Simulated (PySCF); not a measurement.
**Sn (triplet): changing the method**

Starting from one script, swap the method and compare what comes out for Sn (triplet).

The runs use PySCF 2.14.0; each script names its method and basis.

4 further runs of the same task are left out: 1 for a known fault of the program, 3 that didn't finish.

### Step 1. The atom

Sn (triplet): 1 atom, charge 0, spin multiplicity 3.

### Step 2. The run that the others are compared with

Input file input.py:

```python
from pyscf import gto, scf, mp

mol = gto.M(
    atom='Sn 0 0 0',
    basis='cc-pvtz-dk',
    charge=0,
    spin=2,
    symmetry=True,
    verbose=4,
)
mf = scf.UHF(mol)
mf = mf.sfx2c1e()
mf.kernel()
mp.MP2(mf).kernel()
mf.dip_moment()
print('orbital energies (hartree):', [e[max(0, n-3):n+3].round(4) for e, n in zip(mf.mo_energy, mol.nelec)])
```

Command:

```
$ OMP_NUM_THREADS=1 python input.py
```

What it wrote:

```text
[lines on the frontier levels of each cycle are left out]
PySCF version 2.14.0

[INPUT] verbose = 4
[INPUT] num. atoms = 1
[INPUT] num. electrons = 50
[INPUT] charge = 0
[INPUT] spin (= nelec alpha-beta = 2S) = 2
[INPUT] symmetry True subgroup None
[INPUT] Mole.unit = angstrom
[INPUT] Symbol           X                Y                Z      unit          X                Y                Z       unit  Magmom
[INPUT]  1 Sn     0.000000000000   0.000000000000   0.000000000000 AA    0.000000000000   0.000000000000   0.000000000000 Bohr   0.0

nuclear repulsion = 0
point group symmetry = SO3
symmetry origin: [0. 0. 0.]
symmetry axis x: [1. 0. 0.]
symmetry axis y: [0. 1. 0.]
symmetry axis z: [0. 0. 1.]
num. orbitals of irrep s+0 = 7
num. orbitals of irrep p-1 = 6
num. orbitals of irrep p+0 = 6
num. orbitals of irrep p+1 = 6
num. orbitals of irrep d-2 = 4
num. orbitals of irrep d-1 = 4
num. orbitals of irrep d+0 = 4
num. orbitals of irrep d+1 = 4
num. orbitals of irrep d+2 = 4
num. orbitals of irrep f-3 = 1
num. orbitals of irrep f-2 = 1
num. orbitals of irrep f-1 = 1
num. orbitals of irrep f+0 = 1
num. orbitals of irrep f+1 = 1
num. orbitals of irrep f+2 = 1
num. orbitals of irrep f+3 = 1
number of shells = 4
number of NR pGTOs = 168
number of NR cGTOs = 52
basis = cc-pvtz-dk
ecp = {}

******** <class 'pyscf.x2c.sfx2c1e.sfX2C1eSymAdaptedUHF'> ********
method = sfX2C1eSymAdaptedUHF
initial guess = minao
damping factor = 0
level_shift factor = 0
DIIS = <class 'pyscf.scf.diis.CDIIS'>
diis_start_cycle = 1
diis_space = 8
diis_damp = 0
SCF conv_tol = 1e-09
SCF conv_tol_grad = None
SCF max_cycles = 50
direct_scf = True
direct_scf_tol = 1e-13
number electrons alpha = 26  beta = 24

******** <class 'pyscf.x2c.sfx2c1e.SpinFreeX2CHelper'> ********
approx = 1e
xuncontract = 1
Freeze 0 electrons in irreps []
    50 free electrons in irreps s+0 p-1 p+0 p+1 d-2 d-1 d+0 d+1 d+2 f-3 f-2 f-1 f+0 f+1 f+2 f+3
Set gradient conv threshold to 3.16228e-05
init E= -6173.53508395887

cycle= 1 E= -6173.72236183932  delta_E= -0.187  |g|= 0.0715  |ddm|= 0.721
cycle= 2 E= -6173.73167070423  delta_E= -0.00931  |g|= 0.0324  |ddm|= 0.554
cycle= 3 E= -6173.73274847011  delta_E= -0.00108  |g|= 0.0113  |ddm|= 0.226
cycle= 4 E= -6173.73298546148  delta_E= -0.000237  |g|= 0.00246  |ddm|= 0.148
cycle= 5 E= -6173.73299782189  delta_E= -1.24e-05  |g|= 0.000651  |ddm|= 0.0279
cycle= 6 E= -6173.73299875212  delta_E= -9.3e-07  |g|= 9.14e-05  |ddm|= 0.00613
cycle= 7 E= -6173.73299876752  delta_E= -1.54e-08  |g|= 9.51e-06  |ddm|= 0.000654
cycle= 8 E= -6173.73299876762  delta_E= -1.06e-10  |g|= 7.14e-07  |ddm|= 5.51e-05
Extra cycle  E= -6173.73299876763  delta_E= -3.64e-12  |g|= 2.19e-07  |ddm|= 4.74e-06
converged SCF energy = -6173.73299876763  <S^2> = 2.0017867  2S+1 = 3.0011909

******** <class 'pyscf.mp.ump2.UMP2'> ********
nocc = (np.int64(26), np.int64(24)), nmo = (52, 52)
E(UMP2) = -6173.87638082641  E_corr = -0.143382058783311
E(SCS-UMP2) = -6173.86636600335  E_corr = -0.13336723571919
E_corr(same-spin) = -0.0446437324855183
E_corr(oppo-spin) = -0.0987383262977922
Dipole moment(X, Y, Z, Debye): -0.00000,  0.00000,  0.00000
orbital energies (hartree): [array([-0.5719, -0.2638, -0.2637, -0.0199,  0.1684,  0.2155]), array([-1.299 , -1.2946, -0.4411,  0.0129,  0.0431,  0.0431])]
```

Run time: 3.8 s. Hardware: 1 thread of Arm Neoverse V1, shared host; peak memory 0.14 GiB.

In short: E(SCF) = -6173.732999 Eh, 8 cycles, E(MP2) − E(SCF) = -0.14338 Eh, ⟨S²⟩ = 2.002.

The triplet is typed in the script; nothing here shows that it is the ground state.

### Step 3. Stability test

Run 1 changes step after the SCF: mp2 → stability; point-group symmetry: on → off.

input.py: that of step 2 with these lines changed.

```diff
@@ -1,2 +1,2 @@
-from pyscf import gto, scf, mp
+from pyscf import gto, scf
 
@@ -7,3 +7,2 @@
     spin=2,
-    symmetry=True,
     verbose=4,
@@ -13,3 +12,3 @@
 mf.kernel()
-mp.MP2(mf).kernel()
+mf.stability(internal=True, external=True)
 mf.dip_moment()
```

Command:

```
$ OMP_NUM_THREADS=1 python input.py
```

What it wrote:

```text
PySCF version 2.14.0

[INPUT] verbose = 4
[INPUT] num. atoms = 1
[INPUT] num. electrons = 50
[INPUT] charge = 0
[INPUT] spin (= nelec alpha-beta = 2S) = 2
[INPUT] symmetry False subgroup None
[INPUT] Mole.unit = angstrom
[INPUT] Symbol           X                Y                Z      unit          X                Y                Z       unit  Magmom
[INPUT]  1 Sn     0.000000000000   0.000000000000   0.000000000000 AA    0.000000000000   0.000000000000   0.000000000000 Bohr   0.0

nuclear repulsion = 0
number of shells = 4
number of NR pGTOs = 168
number of NR cGTOs = 52
basis = cc-pvtz-dk
ecp = {}

******** <class 'pyscf.x2c.sfx2c1e.sfX2C1eUHF'> ********
method = sfX2C1eUHF
initial guess = minao
damping factor = 0
level_shift factor = 0
DIIS = <class 'pyscf.scf.diis.CDIIS'>
diis_start_cycle = 1
diis_space = 8
diis_damp = 0
SCF conv_tol = 1e-09
SCF conv_tol_grad = None
SCF max_cycles = 50
direct_scf = True
direct_scf_tol = 1e-13
number electrons alpha = 26  beta = 24

******** <class 'pyscf.x2c.sfx2c1e.SpinFreeX2CHelper'> ********
approx = 1e
xuncontract = 1
Set gradient conv threshold to 3.16228e-05
init E= -6173.53508395887

[... the frontier-level lines of each cycle are left out ...]

cycle= 1 E= -6173.72236183976  delta_E= -0.187  |g|= 0.0816  |ddm|= 0.721
cycle= 2 E= -6173.73396075903  delta_E= -0.0116  |g|= 0.0373  |ddm|= 0.557
cycle= 3 E= -6173.73559536409  delta_E= -0.00163  |g|= 0.0145  |ddm|= 0.258
cycle= 4 E= -6173.73592878566  delta_E= -0.000333  |g|= 0.00293  |ddm|= 0.153
cycle= 5 E= -6173.73594456063  delta_E= -1.58e-05  |g|= 0.000725  |ddm|= 0.0251
cycle= 6 E= -6173.73594563999  delta_E= -1.08e-06  |g|= 0.000114  |ddm|= 0.00561
cycle= 7 E= -6173.73594566575  delta_E= -2.58e-08  |g|= 1.9e-05  |ddm|= 0.000849
cycle= 8 E= -6173.73594566632  delta_E= -5.75e-10  |g|= 2.42e-06  |ddm|= 0.00013
Extra cycle  E= -6173.73594566633  delta_E= -5.46e-12  |g|= 9e-07  |ddm|= 1.01e-05
converged SCF energy = -6173.73594566633  <S^2> = 2.0117726  2S+1 = 3.0078381
uhf_internal: lowest eigs of H = [5.30720747e-07 5.03963893e-06 1.65617926e-01]
<class 'pyscf.x2c.sfx2c1e.sfX2C1eUHF'> wavefunction is stable in the internal stability analysis
uhf_real2complex: lowest eigs of H = [0.00859376 0.00859439 0.21419237]
<class 'pyscf.x2c.sfx2c1e.sfX2C1eUHF'> wavefunction is stable in the real -> complex stability analysis
uhf_external: lowest eigs of H = [7.76240933e-06 6.73943985e-03 6.75094266e-03]
<class 'pyscf.x2c.sfx2c1e.sfX2C1eUHF'> wavefunction is stable in the UHF/UKS -> GHF/GKS stability analysis
Dipole moment(X, Y, Z, Debye):  0.00000,  0.00000, -0.00000
orbital energies (hartree): [array([-0.5734, -0.2666, -0.2666, -0.0145,  0.1688,  0.2151]), array([-1.294 , -1.294 , -0.4416,  0.0079,  0.0451,  0.0451])]
```

Wall time 4.7 s (1 thread of Arm Neoverse V1, shared host).

Result: E(SCF) = -6173.735946 Eh (-0.0802 eV from the base), 8 cycles, ⟨S²⟩ = 2.012, internal stable; real -> complex stable; UHF/UKS -> GHF/GKS stable.

### Step 4. R2scan (UKS)

Run 2 changes functional: none (Hartree–Fock) → r2scan; SCF type: UHF → UKS; step after the SCF: mp2 → analyze.

Input file input.py:

```python
from pyscf import gto, dft

mol = gto.M(
    atom='Sn 0 0 0',
    basis='cc-pvtz-dk',
    charge=0,
    spin=2,
    symmetry=True,
    verbose=4,
)
mf = dft.UKS(mol, xc='r2scan')
mf = mf.sfx2c1e()
mf.kernel()
mf.analyze()
print('orbital energies (hartree):', [e[max(0, n-3):n+3].round(4) for e, n in zip(mf.mo_energy, mol.nelec)])
```

Command:

```
$ OMP_NUM_THREADS=1 python input.py
```

What it wrote:

```text
[lines on the frontier levels of each cycle are left out]
PySCF version 2.14.0

[INPUT] verbose = 4
[INPUT] num. atoms = 1
[INPUT] num. electrons = 50
[INPUT] charge = 0
[INPUT] spin (= nelec alpha-beta = 2S) = 2
[INPUT] symmetry True subgroup None
[INPUT] Mole.unit = angstrom
[INPUT] Symbol           X                Y                Z      unit          X                Y                Z       unit  Magmom
[INPUT]  1 Sn     0.000000000000   0.000000000000   0.000000000000 AA    0.000000000000   0.000000000000   0.000000000000 Bohr   0.0

nuclear repulsion = 0
point group symmetry = SO3
symmetry origin: [0. 0. 0.]
symmetry axis x: [1. 0. 0.]
symmetry axis y: [0. 1. 0.]
symmetry axis z: [0. 0. 1.]
num. orbitals of irrep s+0 = 7
num. orbitals of irrep p-1 = 6
num. orbitals of irrep p+0 = 6
num. orbitals of irrep p+1 = 6
num. orbitals of irrep d-2 = 4
num. orbitals of irrep d-1 = 4
num. orbitals of irrep d+0 = 4
num. orbitals of irrep d+1 = 4
num. orbitals of irrep d+2 = 4
num. orbitals of irrep f-3 = 1
num. orbitals of irrep f-2 = 1
num. orbitals of irrep f-1 = 1
num. orbitals of irrep f+0 = 1
num. orbitals of irrep f+1 = 1
num. orbitals of irrep f+2 = 1
num. orbitals of irrep f+3 = 1
number of shells = 4
number of NR pGTOs = 168
number of NR cGTOs = 52
basis = cc-pvtz-dk
ecp = {}

******** <class 'pyscf.x2c.sfx2c1e.sfX2C1eSymAdaptedUKS'> ********
method = sfX2C1eSymAdaptedUKS
initial guess = minao
damping factor = 0
level_shift factor = 0
DIIS = <class 'pyscf.scf.diis.CDIIS'>
diis_start_cycle = 1
diis_space = 8
diis_damp = 0
SCF conv_tol = 1e-09
SCF conv_tol_grad = None
SCF max_cycles = 50
direct_scf = True
direct_scf_tol = 1e-13
number electrons alpha = 26  beta = 24
XC library pyscf.dft.libxc version 7.0.0
    S. Lehtola, C. Steigemann, M. J.T. Oliveira, and M. A.L. Marques.,  SoftwareX 7, 1–5 (2018)
XC functionals = r2scan
    J. W. Furness, A. D. Kaplan, J. Ning, J. P. Perdew, and J. Sun.,  J. Phys. Chem. Lett. 11, 8208-8215 (2020)
    J. W. Furness, A. D. Kaplan, J. Ning, J. P. Perdew, and J. Sun.,  J. Phys. Chem. Lett. 11, 9248-9248 (2020)
    J. W. Furness, A. D. Kaplan, J. Ning, J. P. Perdew, and J. Sun.,  J. Phys. Chem. Lett. 11, 8208-8215 (2020)
    J. W. Furness, A. D. Kaplan, J. Ning, J. P. Perdew, and J. Sun.,  J. Phys. Chem. Lett. 11, 9248-9248 (2020)
radial grids:
    Treutler-Ahlrichs [JCP 102, 346 (1995); DOI:10.1063/1.469408] (M4) radial grids

becke partition: Becke, JCP 88, 2547 (1988); DOI:10.1063/1.454033
pruning grids: <function nwchem_prune>
grids dens level: 3
symmetrized grids: True
atomic radii adjust function: <function treutler_atomic_radii_adjust>
small_rho_cutoff = 0

******** <class 'pyscf.x2c.sfx2c1e.SpinFreeX2CHelper'> ********
approx = 1e
xuncontract = 1
Freeze 0 electrons in irreps []
    50 free electrons in irreps s+0 p-1 p+0 p+1 d-2 d-1 d+0 d+1 d+2 f-3 f-2 f-1 f+0 f+1 f+2 f+3
Set gradient conv threshold to 3.16228e-05
tot grids = 21960
init E= -6176.43237812949

cycle= 1 E= -6176.47588208275  delta_E= -0.0435  |g|= 0.0444  |ddm|= 1.07
cycle= 2 E= -6176.47676560508  delta_E= -0.000884  |g|= 0.0271  |ddm|= 0.21
cycle= 3 E= -6176.47697984717  delta_E= -0.000214  |g|= 0.006  |ddm|= 0.0502
cycle= 4 E= -6176.47699255665  delta_E= -1.27e-05  |g|= 0.000254  |ddm|= 0.0136
cycle= 5 E= -6176.47699267229  delta_E= -1.16e-07  |g|= 4.03e-05  |ddm|= 0.00378
cycle= 6 E= -6176.47699267552  delta_E= -3.23e-09  |g|= 3.92e-06  |ddm|= 0.000742
cycle= 7 E= -6176.47699267554  delta_E= -1.55e-11  |g|= 8.37e-07  |ddm|= 5.65e-05
Extra cycle  E= -6176.47699267554  delta_E= -2.73e-12  |g|= 8.03e-07  |ddm|= 5.3e-06
converged SCF energy = -6176.47699267554  <S^2> = 2.0012575  2S+1 = 3.0008382
**** SCF Summaries ****
Total Energy =                       -6176.476992675537986
Nuclear Repulsion Energy =               0.000000000000000
One-electron Energy =                -8490.301116804605044
Two-electron Energy =                 2313.824124129067059
Two-electron Coulomb Energy =         2480.570974896399093
DFT Exchange-Correlation Energy =     -166.746850767332262
TODO: total wave-function symmetry for SO3
alpha occupancy for each irrep:    s+0  p-1  p+0  p+1  d-2  d-1  d+0  d+1  d+2  f-3  f-2  f-1  f+0  f+1  f+2  f+3
                                     9    0    0    0    0    0    0    0    0    0    0    0    0    0    0    0
beta  occupancy for each irrep:    s+0  p-1  p+0  p+1  d-2  d-1  d+0  d+1  d+2  f-3  f-2  f-1  f+0  f+1  f+2  f+3
                                     9    0    0    0    0    0    0    0    0    0    0    0    0    0    0    0
**** MO energy ****
alpha MO #1 (s+0 #1), energy= -1066.17207788989 occ= 1
alpha MO #2 (s+0 #2), energy= -161.562578098118 occ= 1
alpha MO #3 (p+1 #1), energy= -145.024129617678 occ= 1
alpha MO #4 (p-1 #1), energy= -145.023268209859 occ= 1
alpha MO #5 (p+0 #1), energy= -145.023238276069 occ= 1
alpha MO #6 (s+0 #3), energy= -31.4254809092333 occ= 1
alpha MO #7 (p+1 #2), energy= -25.9708305974734 occ= 1
alpha MO #8 (p-1 #2), energy= -25.9662009445565 occ= 1
alpha MO #9 (p+0 #2), energy= -25.9661768059973 occ= 1
alpha MO #10 (d+2 #1), energy= -17.5413942727659 occ= 1
alpha MO #11 (d+1 #1), energy= -17.5413898927439 occ= 1
alpha MO #12 (d-2 #1), energy= -17.5413884856937 occ= 1
alpha MO #13 (d+0 #1), energy= -17.5393347701784 occ= 1
alpha MO #14 (d-1 #1), energy= -17.5383035972193 occ= 1
alpha MO #15 (s+0 #4), energy= -5.04869122835242 occ= 1
alpha MO #16 (p+1 #3), energy= -3.39895179076418 occ= 1
alpha MO #17 (p-1 #3), energy= -3.38558587950539 occ= 1
alpha MO #18 (p+0 #3), energy= -3.3855198306462 occ= 1
alpha MO #19 (d+1 #2), energy= -0.98050450551379 occ= 1
alpha MO #20 (d-2 #2), energy= -0.980502237638559 occ= 1
alpha MO #21 (d+2 #2), energy= -0.980326380132192 occ= 1
alpha MO #22 (d+0 #2), energy= -0.973145611813806 occ= 1
alpha MO #23 (d-1 #2), energy= -0.969558166244127 occ= 1
alpha MO #24 (s+0 #5), energy= -0.416312156577689 occ= 1
alpha MO #25 (p+0 #4), energy= -0.160833030183639 occ= 1
alpha MO #26 (p-1 #4), energy= -0.1608120351765 occ= 1
alpha MO #27 (p+1 #4), energy= -0.146323374743504 occ= 0
alpha MO #28 (s+0 #6), energy= 0.0751674494386725 occ= 0
alpha MO #29 (d-1 #3), energy= 0.144274342133765 occ= 0
alpha MO #30 (p+0 #5), energy= 0.144833377627948 occ= 0
alpha MO #31 (p-1 #5), energy= 0.144843330788564 occ= 0
alpha MO #32 (p+1 #5), energy= 0.145415440776056 occ= 0
alpha MO #33 (d-2 #3), energy= 0.147016600806477 occ= 0
alpha MO #34 (d+1 #3), energy= 0.147026757185464 occ= 0
alpha MO #35 (d+0 #3), energy= 0.148308542386593 occ= 0
alpha MO #36 (d+2 #3), energy= 0.156391361504231 occ= 0
alpha MO #37 (f-2 #1), energy= 0.703993381489376 occ= 0
alpha MO #38 (f+1 #1), energy= 0.705760854481838 occ= 0
alpha MO #39 (f-3 #1), energy= 0.706783005141169 occ= 0
alpha MO #40 (f+0 #1), energy= 0.706793884020222 occ= 0
alpha MO #41 (f-1 #1), energy= 0.706797574798731 occ= 0
alpha MO #42 (f+2 #1), energy= 0.706805715627532 occ= 0
alpha MO #43 (f+3 #1), energy= 0.706954754635959 occ= 0
alpha MO #44 (p+1 #6), energy= 0.850161776632783 occ= 0
alpha MO #45 (p+0 #6), energy= 0.863420862366033 occ= 0
alpha MO #46 (p-1 #6), energy= 0.863456581048268 occ= 0
alpha MO #47 (d+2 #4), energy= 0.872084927044023 occ= 0
alpha MO #48 (d+0 #4), energy= 0.87416041154094 occ= 0
alpha MO #49 (d-1 #4), energy= 0.875176407591222 occ= 0
alpha MO #50 (d-2 #4), energy= 0.875247653613691 occ= 0
alpha MO #51 (d+1 #4), energy= 0.87526519595428 occ= 0
alpha MO #52 (s+0 #7), energy= 0.969973322234643 occ= 0
beta  MO #1 (s+0 #1), energy= -1066.17044638234 occ= 1
beta  MO #2 (s+0 #2), energy= -161.562924632259 occ= 1
beta  MO #3 (p+1 #1), energy= -145.024229982911 occ= 1
beta  MO #4 (p+0 #1), energy= -145.022175745255 occ= 1
beta  MO #5 (p-1 #1), energy= -145.022161522631 occ= 1
beta  MO #6 (s+0 #3), energy= -31.4247605881671 occ= 1
beta  MO #7 (p+1 #2), energy= -25.9704738188937 occ= 1
beta  MO #8 (p-1 #2), energy= -25.9648929302952 occ= 1
beta  MO #9 (p+0 #2), energy= -25.9648868184398 occ= 1
beta  MO #10 (d-2 #1), energy= -17.5407558021504 occ= 1
beta  MO #11 (d+2 #1), energy= -17.5407450659395 occ= 1
beta  MO #12 (d+1 #1), energy= -17.5407339661056 occ= 1
beta  MO #13 (d+0 #1), energy= -17.5382695539529 occ= 1
beta  MO #14 (d-1 #1), energy= -17.537053800921 occ= 1
beta  MO #15 (s+0 #4), energy= -5.04645116605226 occ= 1
beta  MO #16 (p+1 #3), energy= -3.39869115843781 occ= 1
beta  MO #17 (p+0 #3), energy= -3.38295090089535 occ= 1
beta  MO #18 (p-1 #3), energy= -3.38290025115908 occ= 1
beta  MO #19 (d-2 #2), energy= -0.976220001793245 occ= 1
beta  MO #20 (d+1 #2), energy= -0.976218958451971 occ= 1
beta  MO #21 (d+2 #2), energy= -0.976092870915069 occ= 1
beta  MO #22 (d+0 #2), energy= -0.96675043448506 occ= 1
beta  MO #23 (d-1 #2), energy= -0.962086304981794 occ= 1
beta  MO #24 (s+0 #5), energy= -0.360259566178993 occ= 1
beta  MO #25 (p+1 #4), energy= -0.106275422308093 occ= 0
beta  MO #26 (p-1 #4), energy= -0.0714128955103253 occ= 0
beta  MO #27 (p+0 #4), energy= -0.0713676088903623 occ= 0
beta  MO #28 (s+0 #6), energy= 0.197434728809432 occ= 0
beta  MO #29 (d+1 #3), energy= 0.251246889378705 occ= 0
beta  MO #30 (d-2 #3), energy= 0.251269562502286 occ= 0
beta  MO #31 (d+2 #3), energy= 0.252649234855211 occ= 0
beta  MO #32 (d+0 #3), energy= 0.262648658037978 occ= 0
beta  MO #33 (d-1 #3), energy= 0.267626379678387 occ= 0
beta  MO #34 (p+1 #5), energy= 0.308421377992035 occ= 0
beta  MO #35 (p+0 #5), energy= 0.314223052203705 occ= 0
beta  MO #36 (p-1 #5), energy= 0.314323674844962 occ= 0
beta  MO #37 (f-3 #1), energy= 0.77674842453245 occ= 0
beta  MO #38 (f+3 #1), energy= 0.779640143334191 occ= 0
beta  MO #39 (f+1 #1), energy= 0.781900845740548 occ= 0
beta  MO #40 (f+2 #1), energy= 0.784854150978877 occ= 0
beta  MO #41 (f-2 #1), energy= 0.785325015680296 occ= 0
beta  MO #42 (f+0 #1), energy= 0.791344275925542 occ= 0
beta  MO #43 (f-1 #1), energy= 0.799467240480762 occ= 0
beta  MO #44 (d+1 #4), energy= 0.971282174311817 occ= 0
beta  MO #45 (d-2 #4), energy= 0.971342558385706 occ= 0
beta  MO #46 (p+1 #6), energy= 0.972619968314234 occ= 0
beta  MO #47 (d+2 #4), energy= 0.974842663503717 occ= 0
beta  MO #48 (p+0 #6), energy= 0.98026459005277 occ= 0
beta  MO #49 (p-1 #6), energy= 0.980351140126153 occ= 0
beta  MO #50 (d+0 #4), energy= 0.98214246530026 occ= 0
beta  MO #51 (d-1 #4), energy= 0.985906549025815 occ= 0
beta  MO #52 (s+0 #7), energy= 1.06453307945947 occ= 0
 ** Mulliken pop alpha/beta on meta-lowdin orthogonal AOs **
 ** Mulliken pop       alpha | beta **
pop of  0 Sn 1s        1.00000 | 1.00000
pop of  0 Sn 2s        1.00000 | 1.00000
pop of  0 Sn 3s        1.00000 | 1.00000
pop of  0 Sn 4s        1.00000 | 1.00000
pop of  0 Sn 5s        0.99938 | 0.99737
pop of  0 Sn 6s        0.00062 | 0.00263
pop of  0 Sn 7s        0.00000 | 0.00001
pop of  0 Sn 2px       1.00000 | 1.00000
pop of  0 Sn 2py       1.00000 | 1.00000
pop of  0 Sn 2pz       1.00000 | 1.00000
pop of  0 Sn 3px       1.00000 | 1.00000
pop of  0 Sn 3py       1.00000 | 1.00000
pop of  0 Sn 3pz       1.00000 | 1.00000
pop of  0 Sn 4px       1.00000 | 1.00000
pop of  0 Sn 4py       1.00000 | 0.99999
pop of  0 Sn 4pz       1.00000 | 0.99999
pop of  0 Sn 5px       0.00000 | 0.00000
pop of  0 Sn 5py       0.99898 | 0.00001
pop of  0 Sn 5pz       0.99898 | 0.00001
pop of  0 Sn 6px       0.00000 | 0.00000
pop of  0 Sn 6py       0.00084 | 0.00000
pop of  0 Sn 6pz       0.00084 | 0.00000
pop of  0 Sn 7px       0.00000 | 0.00000
pop of  0 Sn 7py       0.00019 | 0.00000
pop of  0 Sn 7pz       0.00019 | 0.00000
pop of  0 Sn 3dxy      1.00000 | 1.00000
pop of  0 Sn 3dyz      1.00000 | 1.00000
pop of  0 Sn 3dz^2     1.00000 | 1.00000
pop of  0 Sn 3dxz      1.00000 | 1.00000
pop of  0 Sn 3dx2-y2    1.00000 | 1.00000
pop of  0 Sn 4dxy      0.99970 | 0.99993
pop of  0 Sn 4dyz      0.99963 | 0.99997
pop of  0 Sn 4dz^2     0.99968 | 0.99996
pop of  0 Sn 4dxz      0.99970 | 0.99993
pop of  0 Sn 4dx2-y2    0.99976 | 0.99993
pop of  0 Sn 5dxy      0.00029 | 0.00007
pop of  0 Sn 5dyz      0.00036 | 0.00003
pop of  0 Sn 5dz^2     0.00032 | 0.00004
pop of  0 Sn 5dxz      0.00029 | 0.00007
pop of  0 Sn 5dx2-y2    0.00024 | 0.00007
pop of  0 Sn 6dxy      0.00001 | 0.00000
pop of  0 Sn 6dyz      0.00001 | 0.00001
pop of  0 Sn 6dz^2     0.00001 | 0.00001
pop of  0 Sn 6dxz      0.00001 | 0.00000
pop of  0 Sn 6dx2-y2    0.00000 | 0.00001
pop of  0 Sn 4f-3      0.00000 | 0.00000
pop of  0 Sn 4f-2      0.00000 | 0.00000
pop of  0 Sn 4f-1      0.00000 | 0.00000
pop of  0 Sn 4f+0      0.00000 | 0.00000
pop of  0 Sn 4f+1      0.00000 | 0.00000
pop of  0 Sn 4f+2      0.00000 | 0.00000
pop of  0 Sn 4f+3      0.00000 | 0.00000
In total            26.00000 | 24.00000
 ** Mulliken atomic charges   ( Nelec_alpha | Nelec_beta ) **
charge of  0Sn =      0.00000  (    26.00000     24.00000 )
Dipole moment(X, Y, Z, Debye):  0.00000,  0.00000,  0.00000
orbital energies (hartree): [array([-0.4163, -0.1608, -0.1608, -0.1463,  0.0752,  0.1443]), array([-0.9668, -0.9621, -0.3603, -0.1063, -0.0714, -0.0714])]
```

Wall time 5.9 s (1 thread of Arm Neoverse V1, shared host); peak memory 0.17 GiB.

This run: E(SCF) = -6176.476993 Eh, 7 cycles, ⟨S²⟩ = 2.001.

(Continued in part 2 of 2.)
